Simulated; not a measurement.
# Ga2O3 (Ga2O3): relaxing cell and atoms

Aim: for Ga2O3 (Ga2O3), one run (relaxing cell and atoms).

Computed with the unnamed code (DFT HSE06, scalar-relativistic, plane waves, PAW, unless a step's input says otherwise).

## 1. The system as given

It takes space group C2/m (No. 12, monoclinic). Conventional cell: a = 12.214 Å, b = 3.037 Å, c = 5.798 Å, α = 90.00°, β = 103.83°, γ = 90.00°. Ga (site symmetry m) is surrounded by 4 O at 1.83 to 1.86 Å. Around Ga (site symmetry m) lie 6 O at 1.94 to 2.07 Å. O (site symmetry m) is surrounded by 3 Ga at 1.83 to 1.94 Å. Around O (site symmetry m) lie 4 Ga at 1.86 to 2.07 Å.

Coordinates:

```cif
data_structure
_symmetry_space_group_name_H-M 'C2/m'
_symmetry_Int_Tables_number 12
_cell_length_a 12.2140
_cell_length_b 3.0371
_cell_length_c 5.7981
_cell_angle_alpha 90.000
_cell_angle_beta 103.830
_cell_angle_gamma 90.000
_cell_volume 208.85
loop_
_atom_site_label
_atom_site_type_symbol
_atom_site_symmetry_multiplicity
_atom_site_Wyckoff_symbol
_atom_site_fract_x
_atom_site_fract_y
_atom_site_fract_z
_atom_site_occupancy
Ga1 Ga 4 i 0.09050 0.00000 0.79460 1
Ga2 Ga 4 i 0.15866 0.50000 0.31402 1
O1 O 4 i 0.16450 0.00000 0.10980 1
O2 O 4 i 0.17330 0.00000 0.56320 1
O3 O 4 i 0.49590 0.00000 0.25660 1
```

The structure rests on an entry of the Crystallography Open Database; cell or positions may have been set otherwise for this series.

## 2. Relaxing cell and atoms: Ga2O3 (Ga2O3), no spin

Input file input.yaml:

```yaml
crystal:
  lattice:
    - [6.107, -1.51855, 0.0]
    - [6.107, 1.51855, 0.0]
    - [-1.3859888959, 0.0, 5.630008738]
  atoms:
    - { symbol: Ga, position: [0.0905, 0.0905, 0.7946] }
    - { symbol: Ga, position: [0.9095, 0.9095, 0.2054] }
    - { symbol: Ga, position: [0.65866, 0.65866, 0.31402] }
    - { symbol: Ga, position: [0.34134, 0.34134, 0.68598] }
    - { symbol: O, position: [0.1645, 0.1645, 0.1098] }
    - { symbol: O, position: [0.8355, 0.8355, 0.8902] }
    - { symbol: O, position: [0.1733, 0.1733, 0.5632] }
    - { symbol: O, position: [0.8267, 0.8267, 0.4368] }
    - { symbol: O, position: [0.4959, 0.4959, 0.2566] }
    - { symbol: O, position: [0.5041, 0.5041, 0.7434] }
scf:
  occupations: { method: fixed }
output:
  forces: true
  stress: true
  eigenvalues: true
  write_density: true
  write_potential: true
  elf: true
  volumetric_format: npy
hamiltonian:
  xc: hse06
kpoints:
  mp_grid: { grid: [3, 3, 3] }
basis:
  ecutwfc: 500
relax:
  f_tol: 0.002
  max_steps: 60
  cell: { stress_tol: 0.1 }
```

Started as:

```console
> dft run input.yaml --threads 4 --pin off --max-ram 10240MiB --backend cpu --events-out ev --progress --plain --runs-dir out
```

Output:

```text
Warning: RAYON_NUM_THREADS=4 ignored (pool sized by the plan → 4); use --threads N
basis.fft_grid_basis auto: the FFT boxes are laid along the combinations [[1, -1, 0], [0, 1, 0], [0, 0, 1]] of the cell's own vectors, 3.037, 6.293 and 5.798 Å long. The dense box has 24×48×45 points. Along the cell's own vectors, as sized, it would have 48×48×45, 2.00 times as many. Of the 4 symmetry operations that the crystal satisfies within crystal.symmetry.tolerance (time reversal apart; of a slab, those that keep its plane) the dense box along the cell's own vectors carries 4, and the one as laid loses 2 of those. basis.fft_grid_basis: typed keeps the cell's own vectors: state it where this run's energies or levels are differenced outside the engine with another run's, or held beside a run that keeps those vectors. Those combinations have planes normal to reciprocal vector 3, as the cell's own vectors have. Each planar average written beside output.write_density, output.write_potential has a row for each plane of the box: 45. The volumetric files lie along those combinations, not along the cell's own vectors: a cube or XSF file states them, and fields.json those of NumPy files.
exact exchange: scf.exx.singularity resolves to wigner_seitz, which cuts the screened interaction at the faces of the exchange supercell's Wigner-Seitz cell, so that each pair interacts once, at the shortest of its separations (the periodic images that this leaves out come, for a point-like exchange hole, to about 0.006 eV on a filled level). The cut falls within the interaction's reach, and what an exchange supercell this small leaves in the energy, the band gaps and, where it is computed, the pressure is not bounded here. The exchange supercell (the smallest cell that an SCF of this deck is solved on times the 3×3×3 mesh of the exchange sum) has its nearest image at L = 9.11 Å, 1.89 times the interaction's range 1/ω = 4.81 Å. A denser mesh of the exchange sum (kpoints.mp_grid; where a k-mesh is refused, the cell repeated along its short axes), shrinks what is left. The k-mesh (kpoints.mp_grid) can leave an error of its own, as it does under a semilocal functional: two runs of this structure under PBE, one on that k-mesh and one on a denser one or on the cell repeated (per cell), show about how large it is in the energy; in a metal the hybrid's can be larger than they show. Converge the k-mesh under the hybrid itself. See scf.exx.q_mesh
Engine: dft, x86_64-unknown-linux-gnu
Pseudopotentials: kind: paw
Pseudopotential: Ga, paw, valence charge 13, recommended cutoff 420 eV (normal), Ga.paw
Pseudopotential: O, paw, valence charge 6, recommended cutoff 420 eV (normal), O.paw
Functional definition: HSE06
  parameter a = 0.25
  parameter omega = 0.11/bohr
  exchange = pbe_x - a*pbe_x_sr(omega) + a*exact_x_sr(omega)
  correlation = pbe_c
davidson cushion auto → on  (no smearing: the cushion is to keep the highest requested band from converging to the state above it; pin scf.eigensolver.cushion to override)
Crystal: 10 atoms, lattice volume = 104.423 Å³
Basis set: ecut = 500 eV, 2661 PW (Γ), FFT grids on a1−a2, a2, a3, exchange–correlation on 48×96×90 points (8 copies of the dense FFT grid, shifted against one another)
Bands: 54, of which v1, the nominal top of the filled ones, is band 44 counted from 1 (43 counted from 0)
Symmetry: 4 space group operations
Space group: C2/m (ITA 12), of the structure as read, at distance tolerance 4.7e-5 Å
k-points: 10 of 27
Non-local potential: Ga, projectors of the file, l = 0: 2, l = 1: 2, l = 2: 3, l = 3: 1
Non-local potential: O, projectors of the file, l = 0: 2, l = 1: 2, l = 2: 1
PAW form: soft (Blöchl's): semilocal exchange-correlation on the pseudo side does not see the compensation charge
PAW frozen core: Ga, regenerated for the run's functional, and the local potential with it (the file was generated under x = pbe(κ = 0.804, μ = 0.2195149727645171), c = pbe(β = 0.06672455060314922))
PAW frozen core: O, regenerated for the run's functional, and the local potential with it (the file was generated under x = pbe(κ = 0.804, μ = 0.2195149727645171), c = pbe(β = 0.06672455060314922))
PAW one-centre angular grid: Ga, 590 points (default); XC on 64 Gauss nodes
PAW one-centre angular grid: O, 110 points (default); XC on 96 Gauss nodes
Initial density: superposition of atomic densities (neutral atoms: chi_scale 0, normalization atom), corrected by the library's trained network
Initial wavefunctions: pseudopotential atomic-orbital guess
Functional: x = pbe(κ = 0.804, μ = 0.2195149727645171), c = pbe(β = 0.06672455060314922), warm-up for x = pbe(κ = 0.804, μ = 0.2195149727645171) + 0.25 (exact − pbe) at short range (hse, ω = 0.20786987370883472 Å⁻¹), c = pbe(β = 0.06672455060314922); HSE06 as pw.x's `hse` composes it (authors' and Libxc's form: `xc: wpbeh`)
SCF iter   1: F=—  HF=-18539.936170 eV  |F-HF|=—  |Δ(HF+E_count)|=         —  Δρ=2.58e-3  dr2=2.08e-3  ethr=1.77e-3  ⟨swp⟩=7.1  Hψ=2451  notcnv=0
preconditioner: auto → none  [insulator: Δε(μ)=2.456 eV  Ē_g=17.834 eV  n_scr=34 (ndim 8)  ℏωp=34.1 eV  f_vac=0.015]
SCF iter   2: F=—  HF=-18539.938745 eV  |F-HF|=—  |Δ(HF+E_count)|=   2.57e-3  Δρ=1.28e-3  dr2=7.40e-4  ethr=2.37e-6  ⟨swp⟩=5.5  Hψ=2132  notcnv=0
SCF iter   3: F=—  HF=-18539.938903 eV  |F-HF|=—  |Δ(HF+E_count)|=   1.58e-4  Δρ=6.08e-4  dr2=1.25e-4  ethr=8.41e-7  ⟨swp⟩=3.0  Hψ=1413  notcnv=0
SCF iter   4: F=—  HF=-18539.939015 eV  |F-HF|=—  |Δ(HF+E_count)|=   1.12e-4  Δρ=2.21e-4  dr2=2.95e-5  ethr=1.42e-7  ⟨swp⟩=3.0  Hψ=1472  notcnv=0
iter 5 solved again at ethr=3.27e-9 eV; its pass at ethr=3.36e-8 eV (dr2=2.88e-6 eV) is discarded
SCF iter   5: F=—  HF=-18539.939020 eV  |F-HF|=—  |Δ(HF+E_count)|=   4.98e-6  Δρ=6.79e-5  dr2=3.08e-6  ethr=3.27e-9  ⟨swp⟩=4.0  Hψ=2817  notcnv=0
SCF iter   6: F=—  HF=-18539.939020 eV  |F-HF|=—  |Δ(HF+E_count)|=   4.98e-7  Δρ=2.68e-5  dr2=3.66e-7  ethr=3.27e-9  ⟨swp⟩=3.0  Hψ=1292  notcnv=0
SCF iter   7: F=—  HF=-18539.939021 eV  |F-HF|=—  |Δ(HF+E_count)|=   2.93e-7  Δρ=6.30e-6  dr2=2.08e-8  ethr=4.16e-10  ⟨swp⟩=3.9  Hψ=1586  notcnv=0
SCF iter   8: F=—  HF=-18539.939021 eV  |F-HF|=—  |Δ(HF+E_count)|=   7.14e-9  Δρ=2.94e-6  dr2=4.66e-9  ethr=2.36e-11  ⟨swp⟩=4.0  Hψ=1742  notcnv=0
SCF iter   9: F=—  HF=-18539.939021 eV  |F-HF|=—  |Δ(HF+E_count)|=   1.24e-9  Δρ=1.65e-6  dr2=2.89e-9  ethr=5.30e-12  ⟨swp⟩=4.0  Hψ=1664  notcnv=0
SCF iter  10: F=-18539.939021 eV  HF=-18539.939021 eV  |F-HF|=2.84e-10  |Δ(HF+E_count)|=  5.42e-10  Δρ=6.04e-7  dr2=3.31e-10  ethr=3.28e-12  ⟨swp⟩=3.4  Hψ=1368  notcnv=0
SCF 1 converged in 10 iterations: F = -18539.939021 eV  dr2 = 3.31e-10
[... 2 lines left out ...]
Functional: x = pbe(κ = 0.804, μ = 0.2195149727645171) + 0.25 (exact − pbe) at short range (hse, ω = 0.20786987370883472 Å⁻¹), c = pbe(β = 0.06672455060314922); HSE06 as pw.x's `hse` composes it (authors' and Libxc's form: `xc: wpbeh`)
Exchange kernel: α = 0.2500, screened, ω = 0.2079 Å⁻¹, Wigner–Seitz truncation, v(0) = 972.4828 eV·Å³, q-mesh 3×3×3, nearest image of the exchange supercell L = 9.11 Å, pair-density grid 24×45×45, without the augmentation charges, whose exchange is taken in its separable form by FFT convolution over the k-point mesh (the finest that the files' search goes to), smooth part of the exact exchange by density-matrix convolution
Frozen-core exchange: fock
[... 2 lines left out ...]
eigensolver tolerance schedule calibrated: the retry pair's looser diagonalisation under-reported the residual by θ = 0.38 (0.12/decade); ethr = c·dr2/N_el runs at the constant in force after the calibration composes with the one it found (an armed cap, an earlier calibration), c = 6.6e-2
[... 7 lines left out ...]
SCF 2 stopped early in 7 iterations: F = -18541.389199 eV  dr2 = 1.44e-5
  Residual-converged pass: ⟨swp⟩=4.0  Hψ=1918  notcnv=0  max |occ|·‖R‖ = 4.5e-6 eV (tolerance 6.7e-6 eV)  dr2=1.40e-5  dr2_onsite=1.39e-6  max |Δocc| = 0.0e0
hybrid outer 1: dexx = +4.802e-2 eV, tail = 2.09e-4 eV
Exchange kernel: α = 0.2500, screened, ω = 0.2079 Å⁻¹, Wigner–Seitz truncation, v(0) = 972.4828 eV·Å³, q-mesh 3×3×3, nearest image of the exchange supercell L = 9.11 Å, pair-density grid 24×45×45, without the augmentation charges, whose exchange is taken in its separable form by FFT convolution over the k-point mesh (the finest that the files' search goes to), smooth part of the exact exchange by density-matrix convolution
Frozen-core exchange: fock
[... 9 lines left out ...]
SCF 3 converged in 8 iterations: F = -18541.387392 eV  dr2 = 1.37e-10
  Residual-converged pass: ⟨swp⟩=3.0  Hψ=1235  notcnv=0  max |occ|·‖R‖ = 3.8e-7 eV (tolerance 4.0e-7 eV)  dr2=1.39e-10  dr2_onsite=2.16e-12  max |Δocc| = 0.0e0
hybrid outer 2: dexx = +3.289e-6 eV, tail = 6.21e-8 eV, Δε = 3.54e-3 eV (about 7.35e-5 eV left of the loop's levels), ΔF = 6.62e-3 eV/Å (tail 1.04e-3)
Exchange kernel: α = 0.2500, screened, ω = 0.2079 Å⁻¹, Wigner–Seitz truncation, v(0) = 972.4828 eV·Å³, q-mesh 3×3×3, nearest image of the exchange supercell L = 9.11 Å, pair-density grid 24×45×45, without the augmentation charges, whose exchange is taken in its separable form by FFT convolution over the k-point mesh (the finest that the files' search goes to), smooth part of the exact exchange by density-matrix convolution
Frozen-core exchange: fock
[... 3 lines left out ...]
SCF 4 converged in 3 iterations: F = -18541.387391 eV  dr2 = 2.77e-10
  Residual-converged pass: ⟨swp⟩=3.0  Hψ=1312  notcnv=0  max |occ|·‖R‖ = 4.1e-7 eV (tolerance 4.2e-7 eV)  dr2=2.75e-10  dr2_onsite=4.49e-12  max |Δocc| = 0.0e0
hybrid outer 3: dexx = +1.837e-9 eV, tail = 5.92e-10 eV, Δε = 7.95e-5 eV (about 9.42e-6 eV left of the loop's levels), ΔF = 6.08e-5 eV/Å (tail 6.42e-5)
relax step   1: F+E_penalty+E_count = -18541.38739084 eV  Δ(F+E_penalty+E_count) = +0.000e0 eV  max|allowed force component| = 1.200e-1 eV/Å  Δτ_max = 0.0000 Å  P = +1.554 GPa  Ω = 104.423 Å³  (28 SCF iters, accepted)
[... from here on, the SCF cycles and remarks between the steps are left out, and one step in 2 is shown ...]
relax step   2: F+E_penalty+E_count = -18541.39282932 eV  Δ(F+E_penalty+E_count) = -5.438e-3 eV  max|allowed force component| = 6.421e-2 eV/Å  Δτ_max = 0.0151 Å  P = +0.555 GPa  Ω = 105.039 Å³  energy of the carried Pulay correction = -3.022e-4 eV  (19 SCF iters, accepted)
relax step   4: F+E_penalty+E_count = -18541.39349834 eV  Δ(F+E_penalty+E_count) = +2.217e-4 eV  max|allowed force component| = 4.021e-2 eV/Å  Δτ_max = 0.0108 Å  P = +0.022 GPa  Ω = 105.387 Å³  energy of the carried Pulay correction = -4.721e-4 eV  (19 SCF iters, rejected (line search))
relax step   6: F+E_penalty+E_count = -18541.39398140 eV  Δ(F+E_penalty+E_count) = -2.123e-5 eV  max|allowed force component| = 1.858e-3 eV/Å  Δτ_max = 0.0008 Å  P = +0.000 GPa  Ω = 105.367 Å³  energy of the carried Pulay correction = -4.627e-4 eV  (14 SCF iters, accepted)
relax step   7: F+E_penalty+E_count = -18541.39438707 eV  Δ(F+E_penalty+E_count) = -4.057e-4 eV  max|allowed force component| = 1.891e-3 eV/Å  Δτ_max = 0.0000 Å  P = +0.001 GPa  Ω = 105.367 Å³  stress off target by 9.19e-3 GPa  SCF on the basis re-selected at this cell (its energy is not comparable with the rows above)  (7 SCF iters)
[... 1 line left out ...]
hybrid SCF converged: 2 outer / 7 inner (+0 warm-up), last move |dexx| = 1.06e-10 eV, tail = 3.33e-10 eV
Stability not checked: this state was not tested for a lower state beside it, because the functional holds exact exchange (a hybrid, or Hartree-Fock), whose exchange loop this test does not read (fock_operator; see scf.lower_state_search)
Free energy (F): -18541.394387 eV
Frozen-core exchange: fock
Harris-Foulkes:  -18541.394387 eV  (|F-HF|=7.06e-10)
Internal energy: -18541.394387 eV  (E = F + TS)
E sigma→0 (E₀):  -18541.394387 eV
Fermi energy:    6.808596 eV
--- Per-component energies (eV) ---
  E_band       = -306.287468
  E_kinetic    = 1523.004418
  E_local      = -9148.452518  (includes V_loc(G=0)·N_el)
  E_nonlocal   = 2023.119904
  E_hartree    = 4124.676744
  E_xc         = -571.100638
  E_vxc        = -628.878524  (∫ρ·V_xc dr)
  E_exx        = -311.669934  (= α·E_x^exact, valence–valence)
  E_paw        = -8783.748744  (= ΣΔE_a)
  E_vpaw       = -1701.100445  (= ΣTr[D̂ρ^β])
  E_aug_tail   = 0.006014  (compensation charges beyond the density's cutoff)
  E_ewald      = -7397.518657
  E_core_change = 0.289025  (= ΣΔE_core)
  E_smearing   = -0.000000  (= −TS)
  E_closure    = 0.000000  (closes the sum)
  Σ components = -18541.394387   (vs F -18541.394387, Δ=0.00e0)
--- Forces (eV/Å), atoms counted from 1 ---
  atom   1  Ga     0.00115142     0.00000000     0.00023986
  atom   2  Ga    -0.00115142    -0.00000000    -0.00023986
  atom   3  Ga    -0.00045876    -0.00000000     0.00023286
  atom   4  Ga     0.00045876     0.00000000    -0.00023286
  atom   5  O      0.00021482    -0.00000000    -0.00189133
  atom   6  O     -0.00021482     0.00000000     0.00189133
  atom   7  O     -0.00170970     0.00000000     0.00105847
  atom   8  O      0.00170970    -0.00000000    -0.00105847
  atom   9  O      0.00032565     0.00000000    -0.00005643
  atom  10  O     -0.00032565    -0.00000000     0.00005643
  max |Σ_I F_I| component: 0.00e0 eV/Å
--- Stress (GPa, compression-positive) ---
        0.004853       0.000000       0.004824
        0.000000       0.005754       0.000000
        0.004824       0.000000      -0.007537
  P = ⅓ Tr σ = 0.0010 GPa (0.010 kbar)
--- Band table (eV; the first three rows and the last of 10) ---
[... 4 lines left out ...]
--- Relaxed structure (6 steps of the walk, 5 accepted, 1 SCFs on fresh bases) ---
  F+E_penalty+E_count = -18541.39438707 eV   max|allowed force component| = 1.891e-3 eV/Å   (the final SCF, on the basis selected at the relaxed cell)
  cell:  # Å, volume = 105.3673 Å³
    - [6.117116029025318, -1.5263316312875959, -0.0037287585036796674]
    - [6.117116029025318, 1.5263316312875959, -0.00372875850367967]
    - [-1.3917222587389229, -4.4798910213068566e-18, 5.643459161689478]
  atoms:
    - { symbol: Ga, position: [0.09016352881810641, 0.09016352881810641, 0.7945650999551207] }
    - { symbol: Ga, position: [0.9098364711818935, 0.9098364711818935, 0.2054349000448792] }
    - { symbol: Ga, position: [0.6586575575682172, 0.6586575575682172, 0.3143255375640076] }
    - { symbol: Ga, position: [0.3413424424317829, 0.3413424424317829, 0.6856744624359924] }
    - { symbol: O, position: [0.16271159875746355, 0.16271159875746355, 0.10953673919654622] }
    - { symbol: O, position: [0.8372884012425367, 0.8372884012425367, 0.890463260803454] }
    - { symbol: O, position: [0.17371871918821738, 0.17371871918821738, 0.5646642369315189] }
    - { symbol: O, position: [0.8262812808117825, 0.8262812808117825, 0.43533576306848115] }
    - { symbol: O, position: [0.4959785338910693, 0.4959785338910693, 0.2568771779910991] }
    - { symbol: O, position: [0.5040214661089308, 0.5040214661089308, 0.7431228220089006] }
```

Run time: 5 min. Hardware: 4 threads of Intel Xeon Platinum 8259CL at 2.50GHz (Skylake/Cascade Lake), shared host; peak memory 1.9 GiB.

Step by step:

| step | energy from step 1 (eV/cell) | largest force component (eV/Å) | pressure (GPa) | volume (Å³) |
| --- | --- | --- | --- | --- |
| 1 | 0.0000 | 0.1200 | 1.55 | 104.42 |
| 2 | -0.0054 | 0.0642 | 0.55 | 105.04 |
| 3 | -0.0063 | 0.0199 | -0.04 | 105.39 |
| 4 | -0.0061 | 0.0402 | 0.02 | 105.39 |
| 5 | -0.0066 | 0.0085 | -0.02 | 105.38 |
| 6 | -0.0066 | 0.0019 | 0.00 | 105.37 |
| 7 | -0.0070 | 0.0019 | 0.00 | 105.37 |

Step 1 is the start. Step 7 repeats the geometry before it on a plane-wave basis chosen anew for that cell, so its energy need not be comparable with the rows above. Step 4 was tried and not accepted.

Lengths and angles in the start's conventional setting:

|  | before | after | change |
| --- | --- | --- | --- |
| a (Å) | 12.214 | 12.234 | +0.2 % |
| b (Å) | 3.037 | 3.053 | +0.5 % |
| c (Å) | 5.798 | 5.813 | +0.2 % |
| β (°) | 103.83 | 103.89 | +0.1 % |
| volume (Å³/atom) | 10.44 | 10.54 | +0.9 % |
| shortest distance (Å) | 1.832 | 1.833 | 0.0 % |
| space group (0.01 Å) | C2/m | C2/m | same |

The run keeps the 4 symmetry operations of the start, so it could not have lowered the symmetry.

The maps below are laid out on this run's own conventional cell (a, b, c = 12.234, 3.053, 5.813 Å).

Density in a lattice plane of the grid's cell (edges 12.23 and 5.81 Å, at 0.000 of the third edge), which holds Ga and O.

Values in e/Å³, 6 rows by 12 columns:
```
 0.12 23.61  0.39  0.06  0.41  0.23  2.69  0.39  0.04  0.24  5.17  0.23
 0.14  0.82  1.87  0.53 40.32  0.58  4.19  0.19  0.05  0.06  0.19  0.06
 0.03  0.24  4.78  0.27  0.18  0.07  0.09  0.07  0.18  0.27  4.78  0.24
 0.14  0.06  0.19  0.06  0.05  0.19  4.19  0.58 40.32  0.53  1.87  0.82
 0.12  0.23  5.17  0.24  0.04  0.39  2.69  0.23  0.41  0.06  0.39 23.61
 0.04  0.42  1.60  0.07  0.04  0.06  0.07  0.06  0.04  0.07  1.60  0.42
```
Columns run along the first of these edges and rows up along the second, over one cell in 12 and 6 even steps from the bottom left corner. Atoms in the plane (fractional): Ga at (0.09, 0.79), Ga at (0.91, 0.21), Ga at (0.66, 0.31), Ga at (0.34, 0.69), O at (0.16, 0.11), O at (0.84, 0.89), O at (0.17, 0.56), O at (0.83, 0.44), O at (0.50, 0.26), O at (0.50, 0.74).

ELF in the same plane.

Ten even steps from ' ' (0.01) to '@' (0.86):
```
  ........            --%%##--      ##@@--@@##  
  ..    ....  ........@@%%%%**..    **@@@@%%::  
  ..  ::%%%%--..    --@@**@@++        ::::      
    ::@@++%%**..  ..::%%@@++          ..++++..  
    ==@@%%@@--                      --@@%%@@==  
    ..++++..          ++@@%%::..  ..**%%++@@::  
        ::::        ++@@**@@--    ..--%%%%::  ..
    ::%%@@@@**    ..**%%%%@@........  ....    ..
    ##@@--@@##      --##%%--            ........
  ..++@@@@%%..                      ..%%@@@@++..
```
Columns run along the first of these edges and rows up along the second, over one cell in 24 and 10 even steps from the bottom left corner. Atoms in the plane (fractional): Ga at (0.09, 0.79), Ga at (0.91, 0.21), Ga at (0.66, 0.31), Ga at (0.34, 0.69), O at (0.16, 0.11), O at (0.84, 0.89), O at (0.17, 0.56), O at (0.83, 0.44), O at (0.50, 0.26), O at (0.50, 0.74).

Both are smooth fields of the valence electrons: close to the nuclei they are not physical.

The highest ELF values outside the cores: 0.87 beside O, off the lines to its neighbours, 0.7 Å from O; 0.85 on the O–Ga line, 0.7 Å from O; 0.84 in the shell around O, 0.6 Å from O.

## 3. The runs side by side

| step | volume (Å³/atom) | pressure (GPa) | energy (eV) | gap on the mesh (eV) | time |
| --- | --- | --- | --- | --- | --- |
| 2 | 10.54 | 0.0 | -18541.394 | 4.18 | 5 min |

| quantity | value |
| --- | --- |
| relaxed cell, step 2 (conventional) | a = 12.234 Å, b = 3.053 Å, c = 5.813 Å, α = 90.00°, β = 103.89°, γ = 90.00° |

The values hold for the settings typed; their convergence was not tested in this session.
